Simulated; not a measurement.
# InCo3N: varying the input, part 2 of 2

Aim: change settings of a sound input for InCo3N at random, sound and unsound, see how each run ends, and step back from each failure until it runs.

DFT PBE, scalar-relativistic, plane waves, PAW for the reference; the trials change it, as their inputs show.

These settings were drawn at random to show what each does; none of the numbers is a converged property of the crystal.

The input of step 2, to which the differences refer:

```yaml
crystal:
  lattice:
    - [3.8271013967, 0.0, 0.0]
    - [0.0, 3.8271013967, 0.0]
    - [0.0, 0.0, 3.8271013967]
  atoms:
    - { symbol: In, position: [0.0, 0.0, 0.0] }
    - { symbol: Co, position: [0.5, 0.5, 0.0], spin: 3.0 }
    - { symbol: Co, position: [0.5, 0.0, 0.5], spin: 3.0 }
    - { symbol: Co, position: [0.0, 0.5, 0.5], spin: 3.0 }
    - { symbol: "N", position: [0.5, 0.5, 0.5] }
basis:
  ecutwfc: 420
kpoints:
  mp_grid: { grid: [4, 4, 4] }
hamiltonian:
  xc: pbe
scf:
  occupations: { method: gaussian, width: 0.1 }
  lower_state_search: "off"
output:
  forces: true
  stress: true
  eigenvalues: true
  populations: true
magnetization:
  spin_polarized: true
```

## (8) Trial 4, with the band count set back

Input file input.yaml:

```yaml
crystal:
  lattice:
    - [3.8271013967, 0.0, 0.0]
    - [0.0, 3.8271013967, 0.0]
    - [0.0, 0.0, 3.8271013967]
  atoms:
    - { symbol: In, position: [0.0, 0.0, 0.0] }
    - { symbol: Co, position: [0.5, 0.5, 0.0], spin: 3.0 }
    - { symbol: Co, position: [0.5, 0.0, 0.5], spin: 3.0 }
    - { symbol: Co, position: [0.0, 0.5, 0.5], spin: 3.0 }
    - { symbol: "N", position: [0.5, 0.5, 0.5] }
basis:
  ecutwfc: 420
  precision: f64
kpoints:
  mp_grid: { grid: [2, 2, 2], shift: [0.5, 0.5, 0] }
hamiltonian:
  xc: pbe
scf:
  occupations: { method: gaussian, width: 0.1 }
  lower_state_search: "off"
  convergence: { dr2_threshold: "1e-12 eV" }
output:
  forces: true
  stress: true
  eigenvalues: true
  populations: true
magnetization:
  spin_polarized: true
```

Launch:

```console
$ dft run input.yaml --threads 1 --pin off --max-ram 1331MiB --backend cpu --events-out ev --progress --plain --runs-dir out
```

Output:

```text
Warning: crystal.symmetry: narrowed to the stabiliser of the k-point mesh — unitary ops 48 → 16; excluded 32 operations that carry a point of the 2×2×2 mesh (shift [0.5, 0.5, 0]) off the mesh (the run samples exactly the mesh kpoints.mp_grid names, as under crystal.symmetry.detect: false, and its converged state has the mesh's symmetry, not the crystal's; ε∞, the Born charges and the force constants of a linear response (`dielectric:` by the response, `phonons.method: dfpt`) are averaged over those of the crystal's operations that the state keeps within a tolerance, where `mesh_tensors`, `unaveraged_element` or `gamma_mean_max_change_ev_ang2` stands beside them; a row that `dielectric.field_direction` solves alone is averaged likewise, with nothing beside; a Γ-centred mesh of equal divisions is mapped onto itself by every operation and keeps the whole group, as does a half-shifted one under kpoints.further_shifts: images)
Warning: RAYON_NUM_THREADS=1 ignored (pool sized by the plan → 1); use --threads N
Engine: dft, aarch64-unknown-linux-gnu
Pseudopotentials: kind: paw
Pseudopotential: In, paw, valence charge 13, recommended cutoff 420 eV (normal), In.paw
Pseudopotential: Co, paw, valence charge 17, recommended cutoff 420 eV (normal), Co.paw
Pseudopotential: N, paw, valence charge 5, recommended cutoff 420 eV (normal), N.paw
Functional definition: PBE
  parameter kappa = 0.804
  parameter beta = 0.06672455060314922
  exchange = pbe_x(kappa = kappa, mu = beta*pi^2/3)
  correlation = pbe_c(beta = beta)
Crystal: 5 atoms, lattice volume = 56.054 Å³
Basis set: ecut = 420 eV, 1045 PW (Γ), exchange–correlation on 54×54×54 points (8 copies of the dense FFT grid, shifted against one another)
Bands: 47, of which v1, the nominal top of the filled ones, is band 35 counted from 1 (34 counted from 0)
Symmetry: 16 space group operations
k-points: 2 of 8
Non-local potential: In, projectors of the file, l = 0: 2, l = 1: 2, l = 2: 2, l = 3: 2
Non-local potential: Co, projectors of the file, l = 0: 3, l = 1: 2, l = 2: 3, l = 3: 1
Non-local potential: N, projectors of the file, l = 0: 2, l = 1: 2, l = 2: 1
PAW form: soft (Blöchl's): semilocal exchange-correlation on the pseudo side does not see the compensation charge
PAW one-centre angular grid: In, 590 points (default); XC on 64 Gauss nodes
PAW one-centre angular grid: Co, 590 points (default); XC on 64 Gauss nodes
PAW one-centre angular grid: N, 110 points (default); XC on 64 Gauss nodes
Initial density: superposition of atomic densities (chi_scale 0.1, normalization cell, long waves kept (reshape's long-wave potential 0.01 eV rms))
Starting moments: Σ|m| = 9 μB on 3 of 5 sites
Initial wavefunctions: pseudopotential atomic-orbital guess
Functional: x = pbe(κ = 0.804, μ = 0.2195149727645171), c = pbe(β = 0.06672455060314922)
SCF iter   1: F=—  HF=-21360.366018 eV  |F-HF|=—  |Δ(HF+E_count)|=         —  Δρ=2.58e-1 (↑9.67e-2 ↓2.58e-1)  dr2=1.36e1  dr2_m=1.52e1  M=3.000 μB ∫|m|=4.069 μB  β_m=0.30  ethr=3.10e-3  ⟨swp⟩=6.0  Hψ=648  notcnv=0
preconditioner: auto → Resta (q_TF=auto, 2.824 Å⁻¹)  ε∞=7.9  [insulator: Δε(μ)=0.317 eV  Ē_g=12.708 eV  σ=0.100 eV  W_gap=0.98  n_scr=18 (ndim 8)  ℏωp=33.3 eV  f_vac=0.000  D(μ)=0.57/eV (n_scr^D=0)  ε∞_Penn≈7.9]
spin=Collinear: Resta preconditioning applied to the charge; magnetization (m = ρ↑ − ρ↓) channel mixes plain (no charge-response kernel on spin).
SCF iter   2: F=—  HF=-21358.515894 eV  |F-HF|=—  |Δ(HF+E_count)|=    1.85e0  Δρ=1.64e-1 (↑1.64e-1 ↓1.35e-1)  dr2=9.70e-1  dr2_m=1.11e1  M=3.781 μB ∫|m|=4.696 μB  β_m=0.30  ethr=3.10e-3  ⟨swp⟩=3.0  Hψ=405  notcnv=0  defer=22
Mixer restart at iter 2: flushing history
preconditioner: auto → Kerker (q_TF=auto, 2.824 Å⁻¹)  [metal: Δε(μ)=0.041 eV  Ē_g=12.642 eV  σ=0.100 eV  W_gap=0.22  n_scr=18 (ndim 8)  ℏωp=33.3 eV  f_vac=0.000  D(μ)=8.10/eV (n_scr^D=122)]
spin=Collinear: Kerker preconditioning applied to the charge; magnetization (m = ρ↑ − ρ↓) channel mixes plain (no charge-response kernel on spin).
spin-set hold released at iteration 2 (the charge has settled, or the pull on large starting moments outlasts its swing): the magnetisation degrees of freedom join the quasi-Newton model from the next iteration; the mixer history was flushed
SCF iter   3: F=—  HF=-21359.273937 eV  |F-HF|=—  |Δ(HF+E_count)|=   7.58e-1  Δρ=1.41e-1 (↑1.24e-1 ↓1.41e-1)  dr2=1.44e0  dr2_m=8.62e0  M=3.001 μB ∫|m|=4.137 μB  β_m=0.65  ethr=1.41e-3  ⟨swp⟩=2.2  Hψ=288  notcnv=0  defer=20
SCF iter   4: F=—  HF=-21360.850405 eV  |F-HF|=—  |Δ(HF+E_count)|=    1.58e0  Δρ=1.51e-1 (↑9.28e-2 ↓1.51e-1)  dr2=1.91e1  dr2_m=2.65e0  M=2.995 μB ∫|m|=3.734 μB  β_m=0.75  ethr=1.41e-3  ⟨swp⟩=3.0  Hψ=351  notcnv=0  defer=20
SCF iter   5: F=—  HF=-21364.349867 eV  |F-HF|=—  |Δ(HF+E_count)|=    3.50e0  Δρ=1.84e-1 (↑1.84e-1 ↓1.78e-1)  dr2=5.25e1  dr2_m=7.30e-1  M=1.004 μB ∫|m|=1.543 μB  β_m=0.47  ethr=1.41e-3  ⟨swp⟩=3.0  Hψ=415  notcnv=0  defer=20  recentre
SCF iter   6: F=—  HF=-21360.504771 eV  |F-HF|=—  |Δ(HF+E_count)|=    3.85e0  Δρ=3.38e-2 (↑3.38e-2 ↓3.17e-2)  dr2=1.35e0  dr2_m=1.22e-1  M=2.000 μB ∫|m|=2.509 μB  β_m=0.57  ethr=1.41e-3  ⟨swp⟩=3.0  Hψ=415  notcnv=0  defer=20
SCF iter   7: F=—  HF=-21360.462776 eV  |F-HF|=—  |Δ(HF+E_count)|=   4.20e-2  Δρ=1.97e-2 (↑7.50e-3 ↓1.97e-2)  dr2=1.44e-1  dr2_m=6.89e-2  M=2.000 μB ∫|m|=2.360 μB  β_m=0.79  ethr=1.41e-3  ⟨swp⟩=2.0  Hψ=246  notcnv=0  defer=22
SCF iter   8: F=—  HF=-21360.482260 eV  |F-HF|=—  |Δ(HF+E_count)|=   1.95e-2  Δρ=9.45e-3 (↑9.45e-3 ↓5.96e-3)  dr2=2.97e-2  dr2_m=2.21e-2  M=2.000 μB ∫|m|=2.368 μB  β_m=0.86  ethr=2.09e-4  ⟨swp⟩=2.0  Hψ=184  notcnv=0  defer=22
SCF iter   9: F=—  HF=-21360.482748 eV  |F-HF|=—  |Δ(HF+E_count)|=   4.88e-4  Δρ=4.74e-3 (↑3.37e-3 ↓4.74e-3)  dr2=2.30e-3  dr2_m=7.65e-3  M=2.000 μB ∫|m|=2.323 μB  β_m=0.93  ethr=4.31e-5  ⟨swp⟩=2.0  Hψ=219  notcnv=0  defer=22
[... 7 lines left out ...]
SCF iter  17: F=—  HF=-21360.483682 eV  |F-HF|=—  |Δ(HF+E_count)|=   2.36e-7  Δρ=1.28e-5 (↑1.22e-5 ↓1.28e-5)  dr2=1.91e-7  dr2_m=1.96e-9  M=2.000 μB ∫|m|=2.301 μB  β_m=0.82  ethr=7.22e-9  ⟨swp⟩=1.2  Hψ=167  notcnv=0  defer=22
SCF iter  18: F=—  HF=-21360.483682 eV  |F-HF|=—  |Δ(HF+E_count)|=   3.46e-8  Δρ=3.58e-6 (↑3.58e-6 ↓3.34e-6)  dr2=1.93e-8  dr2_m=2.05e-10  M=2.000 μB ∫|m|=2.301 μB  β_m=0.91  ethr=2.77e-10  ⟨swp⟩=2.0  Hψ=205  notcnv=0  defer=22
SCF iter  19: F=—  HF=-21360.483682 eV  |F-HF|=—  |Δ(HF+E_count)|=   1.19e-9  Δρ=3.23e-6 (↑2.69e-6 ↓3.23e-6)  dr2=1.58e-8  dr2_m=6.54e-11  M=2.000 μB ∫|m|=2.301 μB  β_m=0.83  ethr=2.79e-11  ⟨swp⟩=2.0  Hψ=205  notcnv=0  defer=22
SCF iter  20: F=—  HF=-21360.483682 eV  |F-HF|=—  |Δ(HF+E_count)|=  4.58e-10  Δρ=2.64e-6 (↑1.64e-6 ↓2.64e-6)  dr2=8.04e-9  dr2_m=1.72e-10  M=2.000 μB ∫|m|=2.301 μB  β_m=0.81  ethr=2.29e-11  ⟨swp⟩=1.8  Hψ=179  notcnv=0  defer=22
SCF iter  21: F=—  HF=-21360.483682 eV  |F-HF|=—  |Δ(HF+E_count)|=  2.40e-10  Δρ=1.19e-6 (↑7.32e-7 ↓1.19e-6)  dr2=1.66e-9  dr2_m=3.30e-11  M=2.000 μB ∫|m|=2.301 μB  β_m=0.90  ethr=1.17e-11  ⟨swp⟩=1.0  Hψ=166  notcnv=0  defer=22
SCF iter  22: F=—  HF=-21360.483682 eV  |F-HF|=—  |Δ(HF+E_count)|=  7.28e-11  Δρ=1.34e-7 (↑1.34e-7 ↓9.53e-8)  dr2=2.26e-11  dr2_m=4.34e-13  M=2.000 μB ∫|m|=2.301 μB  β_m=0.85  ethr=2.40e-12  ⟨swp⟩=1.0  Hψ=166  notcnv=0  defer=22
SCF iter  23: F=—  HF=-21360.483682 eV  |F-HF|=—  |Δ(HF+E_count)|=  6.33e-10  Δρ=8.49e-8 (↑8.49e-8 ↓6.27e-8)  dr2=8.99e-12  dr2_m=1.07e-13  M=2.000 μB ∫|m|=2.301 μB  β_m=0.85  ethr=1.00e-12  ⟨swp⟩=1.0  Hψ=166  notcnv=0  defer=22
SCF iter  24: F=—  HF=-21360.483682 eV  |F-HF|=—  |Δ(HF+E_count)|=  3.64e-12  Δρ=6.38e-8 (↑3.49e-8 ↓6.38e-8)  dr2=4.51e-12  dr2_m=1.29e-13  M=2.000 μB ∫|m|=2.301 μB  β_m=0.90  ethr=1.00e-12  ⟨swp⟩=1.0  Hψ=166  notcnv=0  defer=22
SCF iter  25: F=—  HF=-21360.483682 eV  |F-HF|=—  |Δ(HF+E_count)|=  3.64e-12  Δρ=3.98e-8 (↑2.15e-8 ↓3.98e-8)  dr2=1.80e-12  dr2_m=4.65e-14  M=2.000 μB ∫|m|=2.301 μB  β_m=0.89  ethr=1.00e-12  ⟨swp⟩=1.0  Hψ=166  notcnv=0  defer=22
SCF iter  26: F=-21360.483682 eV  HF=-21360.483682 eV  |F-HF|=7.28e-12  |Δ(HF+E_count)|=  7.28e-12  Δρ=5.86e-9 (↑5.86e-9 ↓5.51e-9)  dr2=4.69e-14  dr2_m=2.95e-16  M=2.000 μB ∫|m|=2.301 μB  ethr=1.00e-12  ⟨swp⟩=9.5  Hψ=712  notcnv=0
SCF 1 converged in 26 iterations: F = -21360.483682 eV  dr2 = 4.69e-14
SCF converged after 26 iterations
Magnetization: 2.0000 μB (35.5000 up, 33.5000 down)
Absolute magnetization: 2.2974 μB (∫|ρ↑−ρ↓|, with the PAW one-centre terms)
Spin contamination: 0.0261 ħ² per cell (⟨S²⟩ above its minimum at these occupations)
Per-site moments (μB) at R_I (Å): [(-0.030060283675561548, 1.1162948568317193), (0.5509876964681252, 0.789339663069375), (0.699173977912588, 0.789339663069375), (0.699173977912588, 0.789339663069375), (0.06803964472679767, 0.789339663069375)]
Free energy (F): -21360.483682 eV
Harris-Foulkes:  -21360.483682 eV  (|F-HF|=7.28e-12)
Internal energy: -21360.472915 eV  (E = F + TS)
E sigma→0 (E₀):  -21360.478299 eV
Entropy (-TS):   -0.010767 eV (-2.153 meV/atom)
Fermi energy:    17.709362 eV
--- Per-component energies (eV) ---
  E_band       = -683.093359
  E_kinetic    = 1738.732885
  E_local      = -10377.566681  (includes V_loc(G=0)·N_el)
  E_nonlocal   = 1793.663603
  E_hartree    = 4380.032303
  E_xc         = -751.848227
  E_vxc        = -790.976341  (∫ρ·V_xc dr)
  E_paw        = -8838.586993  (= ΣΔE_a)
  E_vpaw       = -1807.011671  (= ΣTr[D̂ρ^β])
  E_aug_tail   = 0.000261  (compensation charges beyond the density's cutoff)
  E_ewald      = -9304.900065
  E_smearing   = -0.010767  (= −TS)
  E_closure    = -0.000000  (closes the sum)
  Σ components = -21360.483682   (vs F -21360.483682, Δ=0.00e0)
--- Forces (eV/Å), atoms counted from 1 ---
  atom   1  In    -0.00000000     0.00000000     0.00000000
  atom   2  Co     0.00000000     0.00000000     0.00000000
  atom   3  Co     0.00000000    -0.00000000     0.00000000
  atom   4  Co     0.00000000     0.00000000     0.00000000
  atom   5  N      0.00000000     0.00000000     0.00000000
  max |Σ_I F_I| component: 3.72e-28 eV/Å
--- Stress (GPa, compression-positive) ---
        0.992427       0.000000       0.000000
        0.000000       0.992427       0.000000
        0.000000       0.000000       3.061503
  P = ⅓ Tr σ = 1.6821 GPa (16.821 kbar)
--- Band table (eV) ---
  k-point 0 ↑: bands = ["-77.7349", "-77.7281", "-77.5644", "-41.4955", "-41.4491", "-41.3784", "-40.9697", "-40.9299", "-40.7292", "-40.7241", "-40.6386", "-40.6384", "0.5122", "2.9237", "2.9773", "2.9777", "2.9861", "3.0165", "9.0913", "10.5377", "11.5674", "11.6979", "13.9519", "14.2075", "14.3681", "14.5824", "14.8228", "15.6451", "15.7945", "16.0602", "16.5448", "16.5783", "16.6741", "16.8148", "17.1959", "17.2477", "18.6240", "20.0287", "20.4471", "21.7327", "24.0218", "24.7276", "26.4231", "27.2279", "28.4241", "28.4670", "29.2400"]
  k-point 1 ↑: bands = ["-77.7346", "-77.7281", "-77.5646", "-41.5108", "-41.4483", "-41.3613", "-40.9695", "-40.9299", "-40.7399", "-40.7333", "-40.6312", "-40.6306", "0.9739", "2.9190", "2.9670", "2.9805", "3.0293", "3.0730", "9.2493", "10.2959", "10.4848", "11.4350", "13.3215", "14.2617", "14.6729", "14.9024", "15.4207", "15.5747", "15.5962", "15.7364", "15.8525", "16.6017", "16.7200", "16.7625", "17.0652", "18.1297", "18.8344", "19.0769", "20.1054", "22.4649", "22.8868", "24.2593", "25.5769", "29.1231", "30.0222", "30.1084", "30.3829"]
  k-point 0 ↓: bands = ["-76.8750", "-76.8583", "-76.8550", "-40.6823", "-40.6340", "-40.5001", "-40.0665", "-40.0659", "-40.0276", "-39.9865", "-39.9302", "-39.9252", "0.6281", "2.9093", "2.9651", "2.9653", "2.9711", "3.0007", "9.0827", "10.6468", "11.7290", "11.9775", "14.2209", "14.4609", "14.8684", "15.3217", "15.5461", "16.3339", "16.3350", "16.6374", "16.9698", "16.9819", "17.4157", "17.6112", "18.1165", "18.1583", "18.9588", "20.3332", "20.6584", "21.8757", "24.0898", "24.9582", "26.5796", "27.3370", "28.5089", "28.5351", "29.3058"]
  k-point 1 ↓: bands = ["-76.8716", "-76.8616", "-76.8549", "-40.6932", "-40.6328", "-40.4868", "-40.0729", "-40.0724", "-40.0280", "-39.9868", "-39.9274", "-39.9202", "1.0910", "2.9069", "2.9512", "2.9717", "3.0133", "3.0590", "9.3753", "10.4518", "10.6682", "11.5199", "13.5254", "14.4504", "14.8879", "15.6967", "15.9270", "16.1741", "16.3017", "16.3407", "16.7791", "17.1055", "17.1271", "17.8075", "17.9942", "18.8405", "19.1592", "19.4578", "20.4873", "22.6300", "23.0184", "24.4208", "25.6999", "29.1428", "30.1633", "30.2414", "30.4195"]
--- Löwdin populations: 5 sites ---
  site symbol       q [e]    m [muB]
     0     In     13.5932    -0.0809
     1     Co     16.4071     0.5705
     2     Co     16.4408     0.7286
     3     Co     16.4408     0.7286
     4      N      5.7469     0.0976
  spilling = 0.005382 (of n_electrons = 69.000000)
```

Run time: 4.8 s. Hardware: 1 thread of Arm Neoverse N1, shared host; peak memory 0.34 GiB.

The run converges in 26 SCF iterations on 2 irreducible k-points: energy 3.47 meV per atom below the reference, pressure 1.68 GPa, no gap on the mesh, cell moment 2.00 μB. It warns that the mesh lowers the symmetry.

## (9) Results

What follows sums up all 2 parts.

```
trial                                                                keys drawn  first outcome        set back  last run, energy against the reference (per atom)  its CPU time
    1                   the dispersion correction, the SCF limits, the k-points      converged            none                                                n/a         4.8 s
    2             the band count, the k-points, the occupations, the functional        refused  the band count                                                n/a         2.1 s
    3                                                            the functional      converged            none                                                n/a          10 s
    4  the band count, the SCF limits, the k-points, the grid and accuracy keys        refused  the band count                                          -3.47 meV         4.8 s
```

Of the 4 drawn inputs in this table 2 converged at once. These settings were drawn at random to show what each does; none of the numbers is a converged property of the crystal.
